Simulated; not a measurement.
Debugging a single point of CsSrF₃ (distorted cell) (unnamed code through its Python package).

Script `cssrf3_scf.py`:
```python
'''Self-consistent field of CsSrF3 at the given structure with displaced atoms.'''

import dft as az
from ase import Atoms

config = {
    'ecut': 470,
    'kspacing': 0.6,
    'filling': 'fixed',
    'tolerance': 1e-08,
}

atoms = Atoms(
    ['Cs', 'Sr', 'F', 'F', 'F'],
    scaled_positions=[
        (0.99665, 0.99829, 0.99993),
        (0.49306, 0.49916, 0.49871),
        (0.99081, 0.5052, 0.49398),
        (0.50304, 0.99625, 0.50576),
        (0.47031, 0.52348, 0.00035),
    ],
    cell=[
        (4.77566, -0.04742, -0.00736),
        (-0.04742, 4.70936, 0.00111),
        (-0.00736, 0.00111, 4.74812),
    ],
    pbc=True,
)
cssrf3 = az.Crystal.from_ase(atoms)

# the calculation
setup = (
    cssrf3.calculation()
    .functional(az.Functional.PBESOL)
    .basis(config['ecut'])
    .kpoints(spacing=config['kspacing'])
    .occupations(config['filling'])
    .scf(tolerance=config['tolerance'])
    .bader_charges()
)
def show(event):
    row = event['data']
    if event['event'] == 'scf_iter' and row.get('harris_foulkes_ev') is not None:
        print(f'  iteration {row["iter"]:3d}  Harris-Foulkes {row["harris_foulkes_ev"]:.5f} eV  residual {row["dr2_ev"]:.2e}')


out = setup.session().plan().execute(on_event=show)
data = out.report()

print('%-22s %14.5f eV' % ('F = E - TS', data['free_energy_ev']))
print('%-22s %14.5f eV' % ('E', data['internal_energy_ev']))
print('%-22s %14.5f eV' % ('Harris-Foulkes', data['harris_foulkes_ev']))
print('%-22s %14.5f eV' % ('Fermi level', data['fermi_energy_ev']))

charges = out.bader_charges()
for atom in charges.atoms:
    print(f'Bader charge {atom.symbol:2s} {atom.partial_charge_e:+.3f} e')

print(len(data['kpoints_frac']), 'irreducible k-points (fractions, weight)')
for k, weight in list(zip(data['kpoints_frac'], data['kweights']))[:20]:
    print('  {:8.4f} {:8.4f} {:8.4f}'.format(*k), f'{weight:10.6f}')

terms = data['components']
print({name: round(terms[name], 3) for name in ('e_kinetic', 'e_hartree', 'e_xc', 'e_local', 'e_nonlocal')})
```

`python cssrf3_scf.py` gives:
```text
  iteration   1  Harris-Foulkes -11488.04779 eV  residual 7.60e-02
  iteration   2  Harris-Foulkes -11488.02845 eV  residual 3.95e-03
  iteration   3  Harris-Foulkes -11488.02751 eV  residual 3.36e-04
  iteration   4  Harris-Foulkes -11488.02760 eV  residual 7.71e-06
  iteration   5  Harris-Foulkes -11488.02761 eV  residual 4.57e-06
  iteration   6  Harris-Foulkes -11488.02761 eV  residual 1.98e-07
  iteration   7  Harris-Foulkes -11488.02761 eV  residual 1.12e-08
  iteration   8  Harris-Foulkes -11488.02761 eV  residual 2.96e-10
Traceback (most recent call last):
  File "cssrf3_scf.py", line 48, in <module>
    data = out.report()
TypeError: 'dict' object is not callable
```

Find the fault and give the corrected script.

The fault: report is a dict, not a method. The correction:

```diff
--- before
+++ after
@@ -47,3 +47,3 @@
 out = setup.session().plan().execute(on_event=show)
-data = out.report()
+data = out.report
```

After the fix:

```console
$ python cssrf3_scf.py
  iteration   1  Harris-Foulkes -11488.04779 eV  residual 7.60e-02
  iteration   2  Harris-Foulkes -11488.02845 eV  residual 3.95e-03
  iteration   3  Harris-Foulkes -11488.02751 eV  residual 3.36e-04
  iteration   4  Harris-Foulkes -11488.02760 eV  residual 7.71e-06
  iteration   5  Harris-Foulkes -11488.02761 eV  residual 4.57e-06
  iteration   6  Harris-Foulkes -11488.02761 eV  residual 1.98e-07
  iteration   7  Harris-Foulkes -11488.02761 eV  residual 1.12e-08
  iteration   8  Harris-Foulkes -11488.02761 eV  residual 2.96e-10
F = E - TS               -11488.02761 eV
E                        -11488.02761 eV
Harris-Foulkes           -11488.02761 eV
Fermi level                   2.16809 eV
Bader charge Cs +0.894 e
Bader charge Sr +1.651 e
Bader charge F  -0.849 e
Bader charge F  -0.847 e
Bader charge F  -0.848 e
14 irreducible k-points (fractions, weight)
    0.0000   0.0000   0.0000   0.037037
    0.0000   0.0000   0.3333   0.074074
    0.0000   0.3333   0.0000   0.074074
    0.0000   0.3333   0.3333   0.074074
    0.0000   0.3333  -0.3333   0.074074
    0.3333   0.0000   0.0000   0.074074
    0.3333   0.0000   0.3333   0.074074
    0.3333   0.0000  -0.3333   0.074074
    0.3333   0.3333   0.0000   0.074074
    0.3333   0.3333   0.3333   0.074074
    0.3333   0.3333  -0.3333   0.074074
    0.3333  -0.3333   0.0000   0.074074
    0.3333  -0.3333   0.3333   0.074074
    0.3333  -0.3333  -0.3333   0.074074
{'e_kinetic': 1008.558, 'e_hartree': 1036.006, 'e_xc': -583.016, 'e_local': -2911.626, 'e_nonlocal': 456.883}
```

Notes:
- Total energies depend on the potentials; only differences at equal settings carry meaning. A total without «per atom» is that of the cell as typed.
- The energy terms are those on the plane-wave grid, with the one-centre PAW part apart; the terms shown are only some of the summands, so they needn't add up to F.
- The Fermi level of a run with fixed occupations marks the highest occupied state on its mesh, not mid-gap.
- Energy and stress may still move on a finer k-point mesh.
- Only differences from the Fermi energy are physical; the zero of the scale is a convention.
- The cell is a database structure, distorted on purpose.
- Run time: 30 s on 1 thread of Arm Neoverse V1, on a shared host, peak memory 0.38 GiB.

(Lines on the test bed's own set-up are left out of the output.)
